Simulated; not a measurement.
# FH₃OSSi: a spread of methods and bases

How do the results and run time of FH₃OSSi respond when the settings are drawn wide?

The runs use an electronic-structure code, Gaussian basis; the settings change from run to run.

### Step 1. The geometry

The structure was relaxed beforehand with PBE0-D4 in a triple-zeta def2 set.

7 atoms, charge 0, spin multiplicity 1.

Atoms are counted from 1 here; the program's logs count them from 0.

Bond lengths: O1–Si2 1.624 Å, O1–H5 0.959 Å, Si2–F3 1.594 Å, Si2–S4 2.124 Å, Si2–H6 1.470 Å, S4–H7 1.344 Å. Angles: Si2–O1–H5 118.6°, O1–Si2–F3 112.2°, O1–Si2–S4 108.9°, O1–Si2–H6 106.6°, F3–Si2–S4 107.3°, F3–Si2–H6 107.1°, S4–Si2–H6 114.9°, Si2–S4–H7 93.3°.

As a file:

```mol
FH3OSSi
  3D, bonds by distance, orders not assigned

  7  6  0  0  0  0  0  0  0  0999 V2000
   -1.2527    1.0367   -0.2956 O   0  0
   -0.0233    0.2099    0.3693 Si  0  0
    1.3742    0.9538    0.1843 F   0  0
    0.1350   -1.6771   -0.5923 S   0  0
   -1.3137    1.0784   -1.2519 H   0  0
   -0.2913    0.1486    1.8138 H   0  0
    1.4330   -1.8182   -0.2733 H   0  0
  1  2  8  0
  2  3  8  0
  2  4  8  0
  1  5  8  0
  2  6  8  0
  4  7  8  0
M  END
```

### Step 2. wB97M-V/def2-TZVP

This run has coordinates scaled by 1.25.

Contents of in.yaml:

```yaml
crystal:
  periodic: [false, false, false]
  atoms:
    - {symbol: O, position_ang: [-1.565872, 1.295878, -0.369477]}
    - {symbol: Si, position_ang: [-0.029170, 0.262312, 0.461664]}
    - {symbol: F, position_ang: [1.717761, 1.192189, 0.230404]}
    - {symbol: S, position_ang: [0.168792, -2.096406, -0.740352]}
    - {symbol: H, position_ang: [-1.642158, 1.348019, -1.564838]}
    - {symbol: H, position_ang: [-0.364077, 0.185721, 2.267283]}
    - {symbol: H, position_ang: [1.791222, -2.272716, -0.341685]}
basis:
  gaussian: {orbitals: def2-TZVP}
hamiltonian: {xc: {name: wB97M-V}}
output: {forces: true}
```

Run with:

```sh
dft run in.yaml --threads 2 --pin off --events-out ev --progress --plain --max-ram 4352MiB
```

Standard output (excerpt; [...] marks lines left out):

```text
Functional definition: wB97M-V
  name "wB97M-V"
  cite "Mardirossian & Head-Gordon, J. Chem. Phys. 144, 214110 (2016) doi:10.1063/1.4952647"
  cite "Becke, J. Chem. Phys. 107, 8554 (1997) doi:10.1063/1.475007"
  cite "Vydrov & Van Voorhis, J. Chem. Phys. 133, 244103 (2010) doi:10.1063/1.3521275"
  # Of w^i u^j: cxij and so on, Table III.
[...]
  gx(w, u) = 1 - cx + cx01*u + cx10*w
  gss(w, u) = css00 + css04*u^4 + css10*w + css20*w^2 + css43*w^4*u^3
  gos(w, u) = cos00 + cos10*w + (cos20 + cos21*u)*w^2 + (cos60 + cos61*u)*w^6
[...]
      + integral(e_c_pw_mod_opposite_spin*gos(b97_w_opposite, b97_u_opposite)) + vv10(b, c)
955 factors; their error is unknown
214 factors; integrals over basis functions are off by at most 1.8e-5 eV
[...]
mean field -23523.32739752 eV, -864.4663371749 hartree, gradient 7.1e-5 eV, S^2 0.000000; 0 other end points of the search recorded, 0 dependent functions left out
[...]
reference -23523.32744362 eV, -864.4663388692 hartree; 25, 25 occupied and 129, 129 virtual orbitals, 955 factors
Total energy: -23523.32744362 eV, -864.4663388692 hartree
Atom 0 at    -1.565872     1.295878    -0.369477 Å, force     3.010301    -2.002920    -3.151775 eV/Å
Atom 1 at    -0.029170     0.262312     0.461664 Å, force     0.284045     1.741908    -1.236913 eV/Å
Atom 2 at     1.717761     1.192189     0.230404 Å, force    -4.517172    -2.398939     0.573132 eV/Å
Atom 3 at     0.168792    -2.096406    -0.740352 Å, force     3.590229     2.456581     2.380362 eV/Å
Atom 4 at    -1.642158     1.348019    -1.564838 Å, force     0.912785    -0.578617     5.705848 eV/Å
Atom 5 at    -0.364077     0.185721     2.267283 Å, force     0.605841     0.228206    -3.366166 eV/Å
Atom 6 at     1.791222    -2.272716    -0.341685 Å, force    -3.886030     0.553781    -0.904488 eV/Å
Dipole moment:    -0.167578    -0.275310     0.009425 e Å
```

Wall time 8.5 s (2 threads of Arm Neoverse V2, shared host); peak memory 0.39 GiB.

Largest force 5.807 eV/Å, dipole 1.55 D.

### Step 3. wPBEh/def2-TZVP

Options: coordinates scaled by 1.25.

in.yaml: that of step 2 with these lines changed.

```diff
@@ -12,3 +12,3 @@
   gaussian: {orbitals: def2-TZVP}
-hamiltonian: {xc: {name: wB97M-V}}
+hamiltonian: {xc: {name: wPBEh}}
 output: {forces: true}
```

The command is unchanged.

Standard output (excerpt; [...] marks lines left out):

```text
Functional definition: wPBEh
  name "wPBEh"
  cite "Heyd, Scuseria & Ernzerhof, J. Chem. Phys. 118, 8207 (2003) doi:10.1063/1.1564060"
  cite "Krukau, Vydrov, Izmaylov & Scuseria, J. Chem. Phys. 125, 224106 (2006) doi:10.1063/1.2404663"
  cite "Heyd & Scuseria, J. Chem. Phys. 120, 7274 (2004) doi:10.1063/1.1668634"
  cite "Ernzerhof & Perdew, J. Chem. Phys. 109, 3313 (1998) doi:10.1063/1.476928"
  cite "Perdew, Burke & Ernzerhof, Phys. Rev. Lett. 77, 3865 (1996) doi:10.1103/PhysRevLett.77.3865"
  parent pbe
[...]
978 factors; their error is unknown
68 factors; integrals over basis functions are off by at most 1.3e-6 eV
[...]
mean field -23515.32898292 eV, -864.1724008600 hartree, gradient 5.9e-5 eV, S^2 0.000000; 0 other end points of the search recorded, 0 dependent functions left out
[...]
reference -23515.32902228 eV, -864.1724023063 hartree; 25, 25 occupied and 129, 129 virtual orbitals, 978 factors
Total energy: -23515.32902228 eV, -864.1724023063 hartree
Atom 0 at    -1.565872     1.295878    -0.369477 Å, force     2.857298    -1.897956    -3.233362 eV/Å
Atom 1 at    -0.029170     0.262312     0.461664 Å, force     0.295070     1.757869    -1.264085 eV/Å
Atom 2 at     1.717761     1.192189     0.230404 Å, force    -4.374305    -2.317044     0.572246 eV/Å
Atom 3 at     0.168792    -2.096406    -0.740352 Å, force     3.561989     2.272685     2.283277 eV/Å
Atom 4 at    -1.642158     1.348019    -1.564838 Å, force     0.918896    -0.581960     5.734725 eV/Å
Atom 5 at    -0.364077     0.185721     2.267283 Å, force     0.572236     0.233257    -3.194103 eV/Å
Atom 6 at     1.791222    -2.272716    -0.341685 Å, force    -3.831185     0.533149    -0.898699 eV/Å
Dipole moment:    -0.166309    -0.272632     0.012765 e Å
```

It took 3 s on 2 threads of Arm Neoverse V2, shared host; peak memory 0.31 GiB.

Largest force 5.837 eV/Å, dipole 1.54 D.

### Step 4. LC-wPBE/def2-TZVPD

This run has multiplicity 3.

Contents of in.yaml:

```yaml
crystal:
  periodic: [false, false, false]
  atoms:
    - {symbol: O, position_ang: [-1.252697, 1.036702, -0.295582]}
    - {symbol: Si, position_ang: [-0.023336, 0.209850, 0.369331]}
    - {symbol: F, position_ang: [1.374209, 0.953751, 0.184323]}
    - {symbol: S, position_ang: [0.135034, -1.677125, -0.592281]}
    - {symbol: H, position_ang: [-1.313727, 1.078416, -1.251870]}
    - {symbol: H, position_ang: [-0.291261, 0.148577, 1.813827]}
    - {symbol: H, position_ang: [1.432978, -1.818173, -0.273348]}
basis:
  gaussian: {orbitals: def2-TZVPD}
magnetization: {spin_polarized: true, initial_magnetization: 2}
hamiltonian: {xc: {name: LC-wPBE}}
```

Launched as before.

Standard output (excerpt; [...] marks lines left out):

```text
Functional definition: LC-wPBE
  name "LC-wPBE"
  cite "Vydrov & Scuseria, J. Chem. Phys. 125, 234109 (2006) doi:10.1063/1.2409292"
  cite "Heyd & Scuseria, J. Chem. Phys. 120, 7274 (2004) doi:10.1063/1.1668634"
  cite "Ernzerhof & Perdew, J. Chem. Phys. 109, 3313 (1998) doi:10.1063/1.476928"
  cite "Perdew, Burke & Ernzerhof, Phys. Rev. Lett. 77, 3865 (1996) doi:10.1103/PhysRevLett.77.3865"
  parent pbe
[...]
1102 factors; their error is unknown
441 factors; integrals over basis functions are off by at most 4.1e-5 eV
[...]
mean field -23518.71478617 eV, -864.2968268345 hartree, gradient 1.5e-5 eV, S^2 2.010680; 6 other end points of the search recorded, 0 dependent functions left out
reference -23518.71478619 eV, -864.2968268351 hartree; 26, 24 occupied and 170, 172 virtual orbitals, 1102 factors
Total energy: -23518.71478619 eV, -864.2968268351 hartree
```

Wall time 17 s (2 threads of Arm Neoverse V2, shared host); peak memory 0.6 GiB.

⟨S²⟩ 2.011.

### Step 5. BHLYP/6-31G

Options: D3(BJ) with three-body dispersion.

in.yaml: that of step 4 with these lines changed.

```diff
@@ -11,4 +11,4 @@
 basis:
-  gaussian: {orbitals: def2-TZVPD}
-magnetization: {spin_polarized: true, initial_magnetization: 2}
-hamiltonian: {xc: {name: LC-wPBE}}
+  gaussian: {orbitals: 6-31G}
+hamiltonian: {xc: {name: BHLYP}, dispersion: d3bjatm}
+output: {forces: true}
```

Same command.

Standard output (excerpt; [...] marks lines left out):

```text
Functional definition: BHLYP
  name "BHLYP"
  cite "Becke, J. Chem. Phys. 98, 1372 (1993) doi:10.1063/1.464304"
  cite "Becke, Phys. Rev. A 38, 3098 (1988) doi:10.1103/PhysRevA.38.3098"
  cite "Lee, Yang & Parr, Phys. Rev. B 37, 785 (1988) doi:10.1103/PhysRevB.37.785"
[...]
526 factors; integrals over basis functions are off by at most 3.0e-4 eV
[...]
mean field -23521.96403041 eV, -864.4162343576 hartree, gradient 6.0e-5 eV, S^2 0.000000; 0 other end points of the search recorded, 0 dependent functions left out
[...]
reference -23521.96418436 eV, -864.4162400154 hartree; 25, 25 occupied and 25, 25 virtual orbitals, 526 factors
Total energy: -23522.18243284 eV, -864.4242604991 hartree
Atom 0 at    -1.252697     1.036702    -0.295582 Å, force    -1.221658     0.824462    -1.434622 eV/Å
Atom 1 at    -0.023336     0.209850     0.369331 Å, force    -1.459273    -1.239784     2.673063 eV/Å
Atom 2 at     1.374209     0.953751     0.184323 Å, force     2.816879     1.404064    -0.467271 eV/Å
Atom 3 at     0.135034    -1.677125    -0.592281 Å, force    -0.115767    -1.012995    -0.650499 eV/Å
Atom 4 at    -1.313727     1.078416    -1.251870 Å, force    -0.581232     0.411335    -0.096892 eV/Å
Atom 5 at    -0.291261     0.148577     1.813827 Å, force     0.032966    -0.018685     0.026105 eV/Å
Atom 6 at     1.432978    -1.818173    -0.273348 Å, force     0.528084    -0.368396    -0.049884 eV/Å
Dipole moment:     0.075215    -0.110014    -0.057064 e Å
```

It took 0.86 s on 2 threads of Arm Neoverse V2, shared host.

Largest force 3.288 eV/Å, dipole 0.70 D.

### Step 6. RPBE/aug-cc-pVTZ

Set apart from the defaults: charge +1, multiplicity 2, restricted open-shell orbitals, atoms shaken by 0.08 Å, D3(BJ) dispersion, the search for lower states set to full.

Contents of in.yaml:

```yaml
crystal:
  periodic: [false, false, false]
  atoms:
    - {symbol: O, position_ang: [-1.226343, 1.050826, -0.289514]}
    - {symbol: Si, position_ang: [0.020238, 0.199798, 0.392114]}
    - {symbol: F, position_ang: [1.425688, 0.916976, 0.236469]}
    - {symbol: S, position_ang: [0.230339, -1.635520, -0.455525]}
    - {symbol: H, position_ang: [-1.389482, 0.957858, -1.290005]}
    - {symbol: H, position_ang: [-0.284349, 0.063877, 1.834435]}
    - {symbol: H, position_ang: [1.444580, -1.810617, -0.365728]}
basis:
  gaussian: {orbitals: aug-cc-pVTZ}
total_charge: 1
magnetization: {spin_polarized: false, initial_magnetization: 1}
hamiltonian: {xc: {name: RPBE}, dispersion: d3bj}
scf: {lower_state_search: full}
```

The command is unchanged.

Standard output (excerpt; [...] marks lines left out):

```text
Functional definition: RPBE
  name "RPBE"
  cite "Hammer, Hansen & Nørskov, Phys. Rev. B 59, 7413 (1999) doi:10.1103/PhysRevB.59.7413"
  cite "Perdew, Burke & Ernzerhof, Phys. Rev. Lett. 77, 3865 (1996) doi:10.1103/PhysRevLett.77.3865"
[...]
1288 factors; their error is unknown
[...]
mean field -23519.38549885 eV, -864.3214750707 hartree, gradient 1.4e-5 eV, S^2 0.750000; 13 other end points of the search recorded, 0 dependent functions left out
reference -23519.38554647 eV, -864.3214768208 hartree; 25, 24 occupied and 236, 237 virtual orbitals, 1288 factors
Total energy: -23520.35774020 eV, -864.3572042812 hartree
```

Wall time 36 s (2 threads of Arm Neoverse V2, shared host); peak memory 0.61 GiB.

### Step 7. CCSD/6-31G*

This run has multiplicity 3, 2 DIIS vectors, the search for lower states set to off.

Contents of in.yaml:

```yaml
crystal:
  periodic: [false, false, false]
  atoms:
    - {symbol: O, position_ang: [-1.252697, 1.036702, -0.295582]}
    - {symbol: Si, position_ang: [-0.023336, 0.209850, 0.369331]}
    - {symbol: F, position_ang: [1.374209, 0.953751, 0.184323]}
    - {symbol: S, position_ang: [0.135034, -1.677125, -0.592281]}
    - {symbol: H, position_ang: [-1.313727, 1.078416, -1.251870]}
    - {symbol: H, position_ang: [-0.291261, 0.148577, 1.813827]}
    - {symbol: H, position_ang: [1.432978, -1.818173, -0.273348]}
basis:
  gaussian: {orbitals: "6-31G*"}
magnetization: {spin_polarized: true, initial_magnetization: 2}
hamiltonian: {xc: {name: HF}}
correlation: {method: ccsd, diis_vectors: 2}
scf: {lower_state_search: off}
```

Launched as before.

Standard output (excerpt; [...] marks lines left out):

```text
Functional definition: HF
  name "HF"
  cite "Fock, Z. Phys. 61, 126 (1930) doi:10.1007/BF01340294"
  parent pbe
[...]
678 factors; integrals over basis functions are off by at most 8.1e-4 eV
[...]
mean field -23467.05427860 eV, -862.3983381979 hartree, gradient 6.0e-6 eV, S^2 2.015790; 0 other end points of the search recorded, 0 dependent functions left out
12 core orbitals not correlated: weight in the atoms' cores, before any rotation towards them, 1.000 or more for the frozen orbitals, at most 0.000 for the correlated occupied ones
reference -23467.05427860 eV, -862.3983381979 hartree; 14, 12 occupied and 48, 50 virtual orbitals, 678 factors
second order -14.44562194 eV of doubles, -0.00000000 eV of singles
cycle   1  -14.83012622 eV  change   -3.8e-1 eV  update   9.5e-2
[...]
cycle  17  -15.31803037 eV  change    2.3e-6 eV  update   2.5e-5
Total energy: -23482.37230898 eV, -862.9612654313 hartree
Checks for a lower state left out: stability, starts, cluster_reference, orbital_swaps, neighbouring_geometries, increment
```

Wall time 4.8 s (2 threads of Arm Neoverse V2, shared host); peak memory 0.31 GiB.

⟨S²⟩ 2.016, T1 0.016.

### Step 8. BHLYP/STO-3G

Options: D3(BJ) with three-body dispersion.

in.yaml: that of step 7 with these lines changed.

```diff
@@ -11,6 +11,3 @@
 basis:
-  gaussian: {orbitals: "6-31G*"}
-magnetization: {spin_polarized: true, initial_magnetization: 2}
-hamiltonian: {xc: {name: HF}}
-correlation: {method: ccsd, diis_vectors: 2}
-scf: {lower_state_search: off}
+  gaussian: {orbitals: STO-3G}
+hamiltonian: {xc: {name: BHLYP}, dispersion: d3bjatm}
```

Same command.

Standard output:

```text
Functional definition: BHLYP
  name "BHLYP"
  cite "Becke, J. Chem. Phys. 98, 1372 (1993) doi:10.1063/1.464304"
  cite "Becke, Phys. Rev. A 38, 3098 (1988) doi:10.1103/PhysRevA.38.3098"
  cite "Lee, Yang & Parr, Phys. Rev. B 37, 785 (1988) doi:10.1103/PhysRevB.37.785"
  parameter a = 0.5
  exchange = (1 - a)*b88_x + a*exact_x
  correlation = lyp_c
376 factors; integrals over basis functions are off by at most 3.4e-5 eV
mean field evaluation 1: about -23243.1194 eV, gradient 2.7e1 eV
mean field evaluation 2: about -23245.2046 eV, gradient 1.5e1 eV
mean field evaluation 4: about -23245.9444 eV, gradient 3.8e-1 eV
mean field evaluation 8: about -23245.9783 eV, gradient 6.3e-3 eV
mean field -23245.97826836 eV, -854.2739446721 hartree, gradient 6.8e-5 eV, S^2 0.000000; 0 other end points of the search recorded, 0 dependent functions left out
reference -23245.97837543 eV, -854.2739486069 hartree; 25, 25 occupied and 6, 6 virtual orbitals, 376 factors
Total energy: -23246.19662391 eV, -854.2819690906 hartree
```

Run time: 0.45 s. Hardware: 2 threads of Arm Neoverse V2, shared host.

### Step 9. wB97/6-31G

in.yaml: that of step 8 with these lines changed.

```diff
@@ -11,3 +11,4 @@
 basis:
-  gaussian: {orbitals: STO-3G}
-hamiltonian: {xc: {name: BHLYP}, dispersion: d3bjatm}
+  gaussian: {orbitals: 6-31G}
+hamiltonian: {xc: {name: wB97}}
+output: {forces: true}
```

The command is unchanged.

Standard output (excerpt; [...] marks lines left out):

```text
Functional definition: wB97
  name "wB97"
  cite "Chai & Head-Gordon, J. Chem. Phys. 128, 084106 (2008) doi:10.1063/1.2834918"
  cite "Becke, J. Chem. Phys. 107, 8554 (1997) doi:10.1063/1.475007"
[...]
  # The coefficients of nought are those of the uniform gas.
[...]
      + integral(e_c_pw_opposite_spin*poly(b97_u_opposite, 1, cos1, cos2, cos3, cos4))
526 factors; integrals over basis functions are off by at most 3.0e-4 eV
273 factors; integrals over basis functions are off by at most 1.2e-5 eV
[...]
mean field -23522.71666210 eV, -864.4438930620 hartree, gradient 3.2e-5 eV, S^2 0.000000; 0 other end points of the search recorded, 0 dependent functions left out
[...]
reference -23522.71665327 eV, -864.4438927376 hartree; 25, 25 occupied and 25, 25 virtual orbitals, 526 factors
Total energy: -23522.71665327 eV, -864.4438927376 hartree
Atom 0 at    -1.252697     1.036702    -0.295582 Å, force    -1.489714     0.976580    -1.121025 eV/Å
Atom 1 at    -0.023336     0.209850     0.369331 Å, force    -1.561577    -1.716088     2.570953 eV/Å
Atom 2 at     1.374209     0.953751     0.184323 Å, force     3.266027     1.590360    -0.517988 eV/Å
Atom 3 at     0.135034    -1.677125    -0.592281 Å, force    -0.113162    -0.823788    -0.541484 eV/Å
Atom 4 at    -1.313727     1.078416    -1.251870 Å, force    -0.611968     0.412727    -0.551504 eV/Å
Atom 5 at    -0.291261     0.148577     1.813827 Å, force    -0.014443    -0.056729     0.223633 eV/Å
Atom 6 at     1.432978    -1.818173    -0.273348 Å, force     0.524836    -0.383061    -0.062586 eV/Å
Dipole moment:     0.105776    -0.071348    -0.041619 e Å
```

It took 2.2 s on 2 threads of Arm Neoverse V2, shared host.

Largest force 3.669 eV/Å, dipole 0.64 D.

### Step 10. The runs in one table

| level | charge | multiplicity | geometry | functions | energy (eV) | time |
| --- | --- | --- | --- | --- | --- | --- |
| wB97M-V/def2-TZVP | 0 | 1 | scaled | 154 | -23523.327 | 8.5 s |
| wPBEh/def2-TZVP | 0 | 1 | scaled | 154 | -23515.329 | 3 s |
| LC-wPBE/def2-TZVPD | 0 | 3 | relaxed | 196 | -23518.715 | 17 s |
| BHLYP/6-31G | 0 | 1 | relaxed | 50 | -23522.182 | 0.86 s |
| RPBE/aug-cc-pVTZ | 1 | 2 | shaken | 261 | -23520.358 | 36 s |
| CCSD/6-31G* | 0 | 3 | relaxed | 74 | -23482.372 | 4.8 s |
| BHLYP/STO-3G | 0 | 1 | relaxed | 31 | -23246.197 | 0.45 s |
| wB97/6-31G | 0 | 1 | relaxed | 50 | -23522.717 | 2.2 s |

### Step 11. What came out

| quantity | value |
| --- | --- |
| runs | 8 |
| quickest | BHLYP/STO-3G, 0.45 s |
| slowest | RPBE/aug-cc-pVTZ, 36 s |
| spread of total energies, same state and geometry | 276.5 eV |
| dipole, same state and geometry | 0.64 to 0.70 D |

In words: Run time spans a factor of 79, from BHLYP/STO-3G to RPBE/aug-cc-pVTZ. The jobs differ in tasks and options as well as level. The totals spread over 277 eV; they can't be compared across methods or bases. At the PBE0-D4/def2-TZVP geometry and in the same state, runs without warnings or point charges leave forces up to 3.67 eV/Å (wB97/6-31G), against 5.8 eV/Å where the atoms were moved.
